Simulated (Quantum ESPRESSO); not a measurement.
MoSe under changes of volume

One of the cells (21.442 Å³/atom); the others are scaled copies at fixed shape and fractional positions:

```
Mo Se
1.0
     3.50023    0.00000    0.00000
     0.00000    3.50023    0.00000
     0.00000    0.00000    3.50023
Mo Se
1 1
Direct
  0.00000 0.00000 0.00000
  0.50000 0.50000 0.50000
```

The cell was built by a generator and needn't be a form met in nature.

- Program: Quantum ESPRESSO 7.5
- Functional: PBE
- Potentials or basis: SSSP 1.3 efficiency PBE
- Cutoff: 816 eV
- Density cutoff: 5987 eV
- k mesh: 8 × 8 × 8
- Occupations: fermi-dirac, width 0.05 eV
- Spin: no spin polarisation

```tsv
volume (Å³/atom)	energy over the lowest point (meV/atom)	pressure (GPa)
20.155	0.00	-24.8
20.584	67.37	-25.4
21.013	136.19	-25.9
21.442	206.14	-26.2
21.871	?	?
22.299	348.33	-26.7
22.728	420.14	-26.8
```

**Question.** What does the run at 21.871 Å³/atom give?

**Answer.** Energy over the lowest point 276.93 meV/atom; pressure -26.5 GPa.

Worked out: A Birch-Murnaghan fit of order 3 (a polynomial in V^(-2/3)) to the other rows has no minimum within the range. 

Energies are extrapolated to zero smearing.

Timing: 7 timed runs behind this (PBE single point; inputs of 2 atoms) took 15 to 23 s of wall time each (median 22 s), on one thread of Arm Neoverse V1. Launch command: `OMP_NUM_THREADS=1 pw.x -in pw.in > pw.out`. The hosts were shared, so the times are rough.
